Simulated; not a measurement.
# Sb: energy and pressure over a range of volumes

Aim: scale the cell of Sb up and down at fixed shape and fractional positions, and get the equilibrium volume and bulk modulus with LAPW, PAW and all-electron datasets made for the crystal.

Computed with an electronic-structure code (DFT PBE, scalar-relativistic, unless a step's input says otherwise).

## Step 1: Starting point

Symmetry: I4/mmm, No. 139, tetragonal system. Conventional cell: a = 3.010 Å, b = 3.010 Å, c = 4.960 Å, α = 90.00°, β = 90.00°, γ = 90.00°. Around Sb (site symmetry 4/mmm) lie 12 Sb at 3.01 to 3.27 Å.

Structure file:

```cif
data_structure
_symmetry_space_group_name_H-M 'P 1'
_symmetry_Int_Tables_number 1
_cell_length_a 3.2681
_cell_length_b 3.2681
_cell_length_c 3.2681
_cell_angle_alpha 125.160
_cell_angle_beta 125.160
_cell_angle_gamma 81.274
_cell_volume 22.47
loop_
_atom_site_label
_atom_site_type_symbol
_atom_site_fract_x
_atom_site_fract_y
_atom_site_fract_z
_atom_site_occupancy
Sb1 Sb 0.00000 0.00000 0.00000 1
```

The cell comes from a crystallographic database entry that wasn't checked; take it as a given geometry, which may be far from equilibrium.

## Step 2: Volume × 0.95, LAPW

input.yaml

```yaml
crystal:
  lattice:
    - [-1.4794865966, 1.4794865966, 2.4379579798]
    - [1.4794865966, -1.4794865966, 2.4379579798]
    - [1.4794865966, 1.4794865966, -2.4379579798]
  atoms:
    - { symbol: Sb, position: [0.0, 0.0, 0.0] }
kpoints:
  mp_grid: { grid: [19, 19, 19] }
scf:
  occupations: { method: fermi_dirac, width: 0.05 }
hamiltonian:
  xc: pbe
  pseudopotentials: { kind: all_electron, lapw: { basis_error: 0.00025 } }
output:
  forces: true
  stress: true
  eigenvalues: true
```

The run is started by

```console
$ dft run input.yaml --threads 1 --pin off --max-ram 3072MiB --backend cpu --events-out ev --progress --plain --runs-dir out
```

What it wrote (excerpt; [...] marks lines left out):

```text
LAPW: plane waves up to 8.196 Å⁻¹, error target 2.5e-4 eV per atom; small_component_spin mean_spin; Sb in spheres of 1.479 Å, 23 of its electrons in bands, Dirac shells []
[...]
Pseudopotentials: kind: all_electron
Pseudopotential: Sb, LAPW, valence charge 23, Koelling and Harmon's equation, gaussian nucleus
Functional definition: PBE
[...]
Crystal: 1 atoms, lattice volume = 21.346 Å³
Basis set: ecut = 255.94322231910283 eV, 195 PW (Γ), FFT grids on a1+a3, a2+a3, a3, exchange–correlation at level 2
Bands: 16, of which v1, the nominal top of the filled ones, is band 12 counted from 1 (11 counted from 0)
Symmetry: 16 space group operations
Space group: I4/mmm (ITA 139), of the structure as read, at distance tolerance 2.8e-5 Å
k-points: 550 of 6859
[...]
SCF iter   1: F=—  HF=-176367.480061 eV  |F-HF|=—  |Δ(HF+E_count)|=         —  Δρ=7.46e-3  dr2=7.41e-3  ethr=3.22e-5  ⟨swp⟩=3.5  Hψ=63527  notcnv=0
[...]
SCF iter   7: F=-176367.471790 eV  HF=-176367.471790 eV  |F-HF|=7.28e-10  |Δ(HF+E_count)|=   6.06e-8  Δρ=6.53e-6  dr2=1.05e-8  ethr=1.02e-9  ⟨swp⟩=2.2  Hψ=24673  notcnv=0
[...]
SCF converged after 7 iterations
Free energy (F): -176367.471790 eV
[...]
E sigma→0 (E₀):  -176367.469732 eV
Entropy (-TS):   -0.004117 eV (-4.117 meV/atom)
Fermi energy:    19.644405 eV
[...]
--- Forces (eV/Å), atoms counted from 1 ---
  atom   1  Sb    -0.00000000    -0.00000000     0.00000000
[...]
--- Stress (GPa, compression-positive) ---
       28.137392      -0.000000      -0.000000
       -0.000000      28.137392       0.000000
       -0.000000       0.000000      24.873061
  P = ⅓ Tr σ = 27.0493 GPa (270.493 kbar)
--- Band table (eV; the first three rows and the last of 550) ---
  k-point 0: bands = ["-125.0460", "-78.0293", "-78.0176", "-78.0176", "-10.0436", "-9.9236", "-9.8971", "-9.8971", "-9.7992", "4.5765", "26.5836", "26.7785", "26.7785", "29.8989", "30.8019", "31.6707"]
[...]
```

Run time: 34 s. Hardware: 1 thread of Intel Xeon Platinum 8488C (Sapphire Rapids), shared host; peak memory 0.73 GiB.

Result: pressure 27.05 GPa; no gap.

## Step 3: Volume × 0.95, PAW

input.yaml, as its differences from that of step 2:

```diff
@@ -13,3 +13,3 @@
   xc: pbe
-  pseudopotentials: { kind: all_electron, lapw: { basis_error: 0.00025 } }
+  pseudopotentials: { kind: paw }
 output:
@@ -18 +18,6 @@
   eigenvalues: true
+  efg: { contact_densities: true }
+  write_density: true
+  write_potential: true
+  elf: true
+  volumetric_format: npy
```

The run is started by

```console
$ dft run input.yaml --threads 1 --pin off --max-ram 3072MiB --backend cpu --events-out ev --progress --plain --runs-dir out
```

What it wrote (excerpt; [...] marks lines left out):

```text
Sb: output.efg is read without spin–orbit coupling, which moves field gradients at and beside such atoms by some per cent and up to a factor of two; PAW files take it under magnetization.noncollinear and magnetization.spin_orbit
[...]
Pseudopotentials: kind: paw
Pseudopotential: Sb, paw, valence charge 15, recommended cutoff 420 eV (normal)
[... 1 set-up line as earlier in the session ...]
[...]
Crystal: 1 atoms, lattice volume = 21.346 Å³
Basis set: ecut = 420 eV, 413 PW (Γ), exchange–correlation on 48×48×48 points (8 copies of the dense FFT grid, shifted against one another)
Bands: 12, of which v1, the nominal top of the filled ones, is band 8 counted from 1 (7 counted from 0)
[... 2 set-up lines as earlier in the session ...]
k-points: 550 of 6859
[...]
SCF converged after 6 iterations
Free energy (F): -6483.769233 eV
[...]
E sigma→0 (E₀):  -6483.767176 eV
Entropy (-TS):   -0.004114 eV (-4.114 meV/atom)
Fermi energy:    15.916443 eV
[...]
--- Forces (eV/Å), atoms counted from 1 ---
  atom   1  Sb    -0.00000000     0.00000000     0.00000000
[...]
--- Stress (GPa, compression-positive) ---
       28.138173      -0.000000      -0.000000
       -0.000000      28.138173       0.000000
       -0.000000       0.000000      24.873317
  P = ⅓ Tr σ = 27.0499 GPa (270.499 kbar)
--- PAW observables at the nuclei: V_zz in 10²¹ V/m², potentials from the cell's mean, atoms counted from 1 ---
  atom   1  Sb V_zz =    +3.626794   η = 0.0000   by run symmetry: allowed
            electrostatic potential = -8416.708206 V   contact ρ = 1350138.573793 e/Å³
--- Band table (eV; the first three rows and the last of 550) ---
  k-point 0: bands = ["-13.7571", "-13.6383", "-13.6115", "-13.6115", "-13.5125", "0.8447", "22.8596", "23.0556", "23.0556", "26.1762", "27.0511", "27.9477"]
[...]
```

It took 9.5 s on 1 thread of Intel Xeon Platinum 8488C (Sapphire Rapids), shared host; peak memory 0.5 GiB.

Read from it: pressure 27.05 GPa; no gap; Vzz Sb 3.63 (η = 0.00) (10²¹ V/m²).

## Step 4: Volume × 0.95, crystal datasets

input.yaml, as its differences from that of step 3:

```diff
@@ -13,3 +13,3 @@
   xc: pbe
-  pseudopotentials: { kind: paw }
+  pseudopotentials: { kind: all_electron, datasets: crystal }
 output:
@@ -19,5 +19 @@
   efg: { contact_densities: true }
-  write_density: true
-  write_potential: true
-  elf: true
-  volumetric_format: npy
```

The run is started by

```console
$ dft run input.yaml --threads 1 --pin off --max-ram 3072MiB --backend cpu --events-out ev --progress --plain --runs-dir out
```

What it wrote (excerpt; [...] marks lines left out):

```text
[...]
Sb: output.efg is read without spin–orbit coupling, which moves field gradients at and beside such atoms by some per cent and up to a factor of two; PAW files take it under magnetization.noncollinear and magnetization.spin_orbit
[...]
[... 1 set-up line as earlier in the session ...]
Pseudopotential: Sb, paw, valence charge 15, recommended cutoff 200 eV (normal), Koelling and Harmon's equation, gaussian nucleus
[... 1 set-up line as earlier in the session ...]
[...]
Crystal: 1 atoms, lattice volume = 21.346 Å³
Basis set: ecut = 200 eV, 145 PW (Γ), exchange–correlation on 30×30×30 points (8 copies of the dense FFT grid, shifted against one another)
Bands: 7, of which v1, the nominal top of the filled ones, is band 3 counted from 1 (2 counted from 0)
[... 2 set-up lines as earlier in the session ...]
k-points: 550 of 6859
[...]
Fermi energy:    19.644411 eV
[...]
  The terms above E_closure are by the made datasets' own strengths, without shells solved beside the bands.
--- Forces (eV/Å), atoms counted from 1 ---
  atom   1  Sb    -0.00000000    -0.00000000    -0.00000000
[...]
--- Stress (GPa, compression-positive) ---
       28.137417      -0.000000      -0.000000
       -0.000000      28.137417      -0.000000
       -0.000000       0.000000      24.873260
  P = ⅓ Tr σ = 27.0494 GPa (270.494 kbar)
  It holds what live shells' own plane waves past their cutoff add
--- PAW observables at the nuclei: V_zz in 10²¹ V/m², potentials from the cell's mean, atoms counted from 1 ---
  atom   1  Sb V_zz =    +3.745171   η = 0.0000   by run symmetry: allowed
            electrostatic potential = -8416.594512 V   contact ρ = 1350023.548556 e/Å³
--- Band table (eV; the first three rows and the last of 550) ---
  k-point 0: bands = ["4.5765", "26.5837", "26.7784", "26.7784", "29.8988"]
[...]
```

Run time: 10 s. Hardware: 1 thread of Intel Xeon Platinum 8488C (Sapphire Rapids), shared host; peak memory 0.48 GiB.

In short: pressure 27.05 GPa; no gap; Vzz Sb 3.75 (η = 0.00) (10²¹ V/m²).

## Step 5: Volume × 0.975, LAPW

input.yaml

```yaml
crystal:
  lattice:
    - [-1.4923523432, 1.4923523432, 2.4591586785]
    - [1.4923523432, -1.4923523432, 2.4591586785]
    - [1.4923523432, 1.4923523432, -2.4591586785]
  atoms:
    - { symbol: Sb, position: [0.0, 0.0, 0.0] }
kpoints:
  mp_grid: { grid: [19, 19, 19] }
scf:
  occupations: { method: fermi_dirac, width: 0.05 }
hamiltonian:
  xc: pbe
  pseudopotentials: { kind: all_electron, lapw: { basis_error: 0.00025 } }
output:
  forces: true
  stress: true
  eigenvalues: true
```

The run is started by

```console
$ dft run input.yaml --threads 1 --pin off --max-ram 3072MiB --backend cpu --events-out ev --progress --plain --runs-dir out
```

What it wrote (excerpt; [...] marks lines left out):

```text
LAPW: plane waves up to 8.107 Å⁻¹, error target 2.5e-4 eV per atom; small_component_spin mean_spin; Sb in spheres of 1.492 Å, 23 of its electrons in bands, Dirac shells []
[...]
[... 3 set-up lines as earlier in the session ...]
[...]
Crystal: 1 atoms, lattice volume = 21.907 Å³
Basis set: ecut = 250.37775302333364 eV, 195 PW (Γ), FFT grids on a1+a3, a2+a3, a3, exchange–correlation at level 2
Bands: 16, of which v1, the nominal top of the filled ones, is band 12 counted from 1 (11 counted from 0)
[... 2 set-up lines as earlier in the session ...]
k-points: 550 of 6859
[...]
SCF iter   1: F=—  HF=-176367.567240 eV  |F-HF|=—  |Δ(HF+E_count)|=         —  Δρ=7.30e-3  dr2=7.40e-3  ethr=3.21e-5  ⟨swp⟩=3.5  Hψ=63467  notcnv=0
[...]
SCF iter   7: F=-176367.559204 eV  HF=-176367.559204 eV  |F-HF|=0.00e0  |Δ(HF+E_count)|=   6.10e-8  Δρ=6.91e-6  dr2=1.26e-8  ethr=1.12e-9  ⟨swp⟩=2.2  Hψ=24656  notcnv=0
[...]
SCF converged after 7 iterations
Free energy (F): -176367.559204 eV
[...]
E sigma→0 (E₀):  -176367.557106 eV
Entropy (-TS):   -0.004196 eV (-4.196 meV/atom)
Fermi energy:    19.037540 eV
[...]
--- Forces (eV/Å), atoms counted from 1 ---
  atom   1  Sb    -0.00000000     0.00000000    -0.00000000
[...]
--- Stress (GPa, compression-positive) ---
       23.814430       0.000000      -0.000000
        0.000000      23.814430       0.000000
       -0.000000       0.000000      21.089543
  P = ⅓ Tr σ = 22.9061 GPa (229.061 kbar)
--- Band table (eV; the first three rows and the last of 550) ---
  k-point 0: bands = ["-125.6361", "-78.6189", "-78.6065", "-78.6065", "-10.6112", "-10.5030", "-10.4776", "-10.4776", "-10.3869", "4.2260", "25.7220", "25.9548", "25.9548", "29.3163", "30.0401", "31.0530"]
[...]
```

It took 34 s on 1 thread of Intel Xeon Platinum 8488C (Sapphire Rapids), shared host; peak memory 0.73 GiB.

Read from it: pressure 22.91 GPa; no gap.

## Step 6: Volume × 0.975, PAW

input.yaml, as its differences from that of step 5:

```diff
@@ -13,3 +13,3 @@
   xc: pbe
-  pseudopotentials: { kind: all_electron, lapw: { basis_error: 0.00025 } }
+  pseudopotentials: { kind: paw }
 output:
@@ -18 +18,2 @@
   eigenvalues: true
+  efg: { contact_densities: true }
```

The run is started by

```console
$ dft run input.yaml --threads 1 --pin off --max-ram 3072MiB --backend cpu --events-out ev --progress --plain --runs-dir out
```

What it wrote (excerpt; [...] marks lines left out):

```text
Sb: output.efg is read without spin–orbit coupling, which moves field gradients at and beside such atoms by some per cent and up to a factor of two; PAW files take it under magnetization.noncollinear and magnetization.spin_orbit
[...]
[... 3 set-up lines as earlier in the session ...]
[...]
Crystal: 1 atoms, lattice volume = 21.907 Å³
Basis set: ecut = 420 eV, 413 PW (Γ), exchange–correlation on 48×48×48 points (8 copies of the dense FFT grid, shifted against one another)
Bands: 12, of which v1, the nominal top of the filled ones, is band 8 counted from 1 (7 counted from 0)
[... 2 set-up lines as earlier in the session ...]
k-points: 550 of 6859
[...]
SCF converged after 6 iterations
Free energy (F): -6483.856653 eV
[...]
E sigma→0 (E₀):  -6483.854555 eV
Entropy (-TS):   -0.004194 eV (-4.194 meV/atom)
Fermi energy:    15.405320 eV
[...]
--- Forces (eV/Å), atoms counted from 1 ---
  atom   1  Sb     0.00000000     0.00000000     0.00000000
[...]
--- Stress (GPa, compression-positive) ---
       23.814602      -0.000000       0.000000
       -0.000000      23.814602      -0.000000
        0.000000      -0.000000      21.090702
  P = ⅓ Tr σ = 22.9066 GPa (229.066 kbar)
--- PAW observables at the nuclei: V_zz in 10²¹ V/m², potentials from the cell's mean, atoms counted from 1 ---
  atom   1  Sb V_zz =    +3.749737   η = 0.0000   by run symmetry: allowed
            electrostatic potential = -8416.091925 V   contact ρ = 1350139.711371 e/Å³
--- Band table (eV; the first three rows and the last of 550) ---
  k-point 0: bands = ["-14.2302", "-14.1234", "-14.0977", "-14.0977", "-14.0058", "0.5904", "22.0934", "22.3275", "22.3275", "25.6899", "26.3863", "27.4226"]
[...]
```

It took 6 s on 1 thread of Intel Xeon Platinum 8488C (Sapphire Rapids), shared host; peak memory 0.49 GiB.

In short: pressure 22.91 GPa; no gap; Vzz Sb 3.75 (η = 0.00) (10²¹ V/m²).

## Step 7: Volume × 1.025, LAPW

input.yaml

```yaml
crystal:
  lattice:
    - [-1.5174385806, 1.5174385806, 2.5004967973]
    - [1.5174385806, -1.5174385806, 2.5004967973]
    - [1.5174385806, 1.5174385806, -2.5004967973]
  atoms:
    - { symbol: Sb, position: [0.0, 0.0, 0.0] }
kpoints:
  mp_grid: { grid: [19, 19, 19] }
scf:
  occupations: { method: fermi_dirac, width: 0.05 }
hamiltonian:
  xc: pbe
  pseudopotentials: { kind: all_electron, lapw: { basis_error: 0.00025 } }
output:
  forces: true
  stress: true
  eigenvalues: true
```

The run is started by

```console
$ dft run input.yaml --threads 1 --pin off --max-ram 3072MiB --backend cpu --events-out ev --progress --plain --runs-dir out
```

What it wrote (excerpt; [...] marks lines left out):

```text
LAPW: plane waves up to 7.935 Å⁻¹, error target 2.5e-4 eV per atom; small_component_spin mean_spin; Sb in spheres of 1.517 Å, 23 of its electrons in bands, Dirac shells []
[...]
[... 3 set-up lines as earlier in the session ...]
[...]
Crystal: 1 atoms, lattice volume = 23.031 Å³
Basis set: ecut = 239.90099553912674 eV, 195 PW (Γ), FFT grids on a1+a3, a2+a3, a3, exchange–correlation at level 2
Bands: 16, of which v1, the nominal top of the filled ones, is band 12 counted from 1 (11 counted from 0)
[... 2 set-up lines as earlier in the session ...]
k-points: 550 of 6859
[...]
SCF iter   1: F=—  HF=-176367.702317 eV  |F-HF|=—  |Δ(HF+E_count)|=         —  Δρ=7.00e-3  dr2=7.42e-3  ethr=3.22e-5  ⟨swp⟩=3.5  Hψ=63366  notcnv=0
[...]
SCF iter   7: F=-176367.694663 eV  HF=-176367.694663 eV  |F-HF|=2.33e-10  |Δ(HF+E_count)|=   6.19e-8  Δρ=7.76e-6  dr2=1.80e-8  ethr=1.41e-9  ⟨swp⟩=2.1  Hψ=24621  notcnv=0
[...]
SCF converged after 7 iterations
Free energy (F): -176367.694663 eV
[...]
E sigma→0 (E₀):  -176367.692369 eV
Entropy (-TS):   -0.004589 eV (-4.589 meV/atom)
Fermi energy:    17.903839 eV
[...]
--- Forces (eV/Å), atoms counted from 1 ---
  atom   1  Sb     0.00000000     0.00000000    -0.00000000
[...]
--- Stress (GPa, compression-positive) ---
       16.588335       0.000000       0.000000
        0.000000      16.588335       0.000000
        0.000000       0.000000      14.875305
  P = ⅓ Tr σ = 16.0173 GPa (160.173 kbar)
--- Band table (eV; the first three rows and the last of 550) ---
  k-point 0: bands = ["-126.7363", "-79.7181", "-79.7047", "-79.7047", "-11.6724", "-11.5845", "-11.5612", "-11.5612", "-11.4829", "3.5726", "24.1244", "24.4181", "24.4181", "28.2247", "28.6273", "29.6856"]
[...]
```

Wall time 32 s (1 thread of Intel Xeon Platinum 8488C (Sapphire Rapids), shared host); peak memory 0.74 GiB.

In short: pressure 16.02 GPa; no gap.

## Step 8: Volume × 1.025, PAW

input.yaml, as its differences from that of step 7:

```diff
@@ -13,3 +13,3 @@
   xc: pbe
-  pseudopotentials: { kind: all_electron, lapw: { basis_error: 0.00025 } }
+  pseudopotentials: { kind: paw }
 output:
@@ -18 +18,6 @@
   eigenvalues: true
+  efg: { contact_densities: true }
+  write_density: true
+  write_potential: true
+  elf: true
+  volumetric_format: npy
```

The run is started by

```console
$ dft run input.yaml --threads 1 --pin off --max-ram 3072MiB --backend cpu --events-out ev --progress --plain --runs-dir out
```

What it wrote (excerpt; [...] marks lines left out):

```text
Sb: output.efg is read without spin–orbit coupling, which moves field gradients at and beside such atoms by some per cent and up to a factor of two; PAW files take it under magnetization.noncollinear and magnetization.spin_orbit
[...]
[... 3 set-up lines as earlier in the session ...]
[...]
Crystal: 1 atoms, lattice volume = 23.031 Å³
Basis set: ecut = 420 eV, 445 PW (Γ), exchange–correlation on 48×48×48 points (8 copies of the dense FFT grid, shifted against one another)
Bands: 12, of which v1, the nominal top of the filled ones, is band 8 counted from 1 (7 counted from 0)
[... 2 set-up lines as earlier in the session ...]
k-points: 550 of 6859
[...]
SCF converged after 6 iterations
Free energy (F): -6483.992117 eV
[...]
E sigma→0 (E₀):  -6483.989821 eV
Entropy (-TS):   -0.004593 eV (-4.593 meV/atom)
Fermi energy:    14.449051 eV
[...]
--- Forces (eV/Å), atoms counted from 1 ---
  atom   1  Sb     0.00000000     0.00000000    -0.00000000
[...]
--- Stress (GPa, compression-positive) ---
       16.584702       0.000000      -0.000000
        0.000000      16.584702       0.000000
       -0.000000      -0.000000      14.878958
  P = ⅓ Tr σ = 16.0161 GPa (160.161 kbar)
--- PAW observables at the nuclei: V_zz in 10²¹ V/m², potentials from the cell's mean, atoms counted from 1 ---
  atom   1  Sb V_zz =    +3.886419   η = 0.0000   by run symmetry: allowed
            electrostatic potential = -8414.944926 V   contact ρ = 1350141.913476 e/Å³
--- Band table (eV; the first three rows and the last of 550) ---
  k-point 0: bands = ["-15.1157", "-15.0295", "-15.0057", "-15.0057", "-14.9261", "0.1151", "20.6727", "20.9677", "20.9677", "24.7767", "25.1532", "26.2121"]
[...]
```

It took 8.1 s on 1 thread of Intel Xeon Platinum 8488C (Sapphire Rapids), shared host; peak memory 0.51 GiB.

Result: pressure 16.02 GPa; no gap; Vzz Sb 3.89 (η = 0.00) (10²¹ V/m²).

## Step 9: Volume × 1.05, LAPW

input.yaml

```yaml
crystal:
  lattice:
    - [-1.529676517, 1.529676517, 2.5206629649]
    - [1.529676517, -1.529676517, 2.5206629649]
    - [1.529676517, 1.529676517, -2.5206629649]
  atoms:
    - { symbol: Sb, position: [0.0, 0.0, 0.0] }
kpoints:
  mp_grid: { grid: [19, 19, 19] }
scf:
  occupations: { method: fermi_dirac, width: 0.05 }
hamiltonian:
  xc: pbe
  pseudopotentials: { kind: all_electron, lapw: { basis_error: 0.00025 } }
output:
  forces: true
  stress: true
  eigenvalues: true
```

The run is started by

```console
$ dft run input.yaml --threads 1 --pin off --max-ram 3072MiB --backend cpu --events-out ev --progress --plain --runs-dir out
```

What it wrote (excerpt; [...] marks lines left out):

```text
LAPW: plane waves up to 7.854 Å⁻¹, error target 2.5e-4 eV per atom; small_component_spin mean_spin; Sb in spheres of 1.530 Å, 23 of its electrons in bands, Dirac shells []
[...]
[... 3 set-up lines as earlier in the session ...]
[...]
Crystal: 1 atoms, lattice volume = 23.593 Å³
Basis set: ecut = 235.00027694222067 eV, 195 PW (Γ), FFT grids on a1+a3, a2+a3, a3, exchange–correlation at level 2
Bands: 16, of which v1, the nominal top of the filled ones, is band 12 counted from 1 (11 counted from 0)
[... 1 set-up line as earlier in the session ...]
Space group: I4/mmm (ITA 139), of the structure as read, at distance tolerance 2.9e-5 Å
k-points: 550 of 6859
[...]
SCF iter   1: F=—  HF=-176367.753223 eV  |F-HF|=—  |Δ(HF+E_count)|=         —  Δρ=6.87e-3  dr2=7.44e-3  ethr=3.23e-5  ⟨swp⟩=3.5  Hψ=63307  notcnv=0
[...]
SCF iter   7: F=-176367.745744 eV  HF=-176367.745744 eV  |F-HF|=2.91e-10  |Δ(HF+E_count)|=   6.18e-8  Δρ=8.18e-6  dr2=2.12e-8  ethr=1.58e-9  ⟨swp⟩=2.0  Hψ=24603  notcnv=0
[...]
SCF converged after 7 iterations
Free energy (F): -176367.745744 eV
[...]
E sigma→0 (E₀):  -176367.743332 eV
Entropy (-TS):   -0.004825 eV (-4.825 meV/atom)
Fermi energy:    17.370479 eV
[...]
--- Forces (eV/Å), atoms counted from 1 ---
  atom   1  Sb    -0.00000000    -0.00000000     0.00000000
[...]
--- Stress (GPa, compression-positive) ---
       13.603147      -0.000000       0.000000
       -0.000000      13.603147       0.000000
        0.000000       0.000000      12.334220
  P = ⅓ Tr σ = 13.1802 GPa (131.802 kbar)
--- Band table (eV; the first three rows and the last of 550) ---
  k-point 0: bands = ["-127.2495", "-80.2311", "-80.2168", "-80.2168", "-12.1685", "-12.0896", "-12.0672", "-12.0672", "-11.9939", "3.2675", "23.3826", "23.7007", "23.7007", "27.7126", "27.9713", "29.0383"]
[...]
```

Wall time 29 s (1 thread of Intel Xeon Platinum 8488C (Sapphire Rapids), shared host); peak memory 0.68 GiB.

Read from it: pressure 13.18 GPa; no gap.

[end of part 1 of 2]
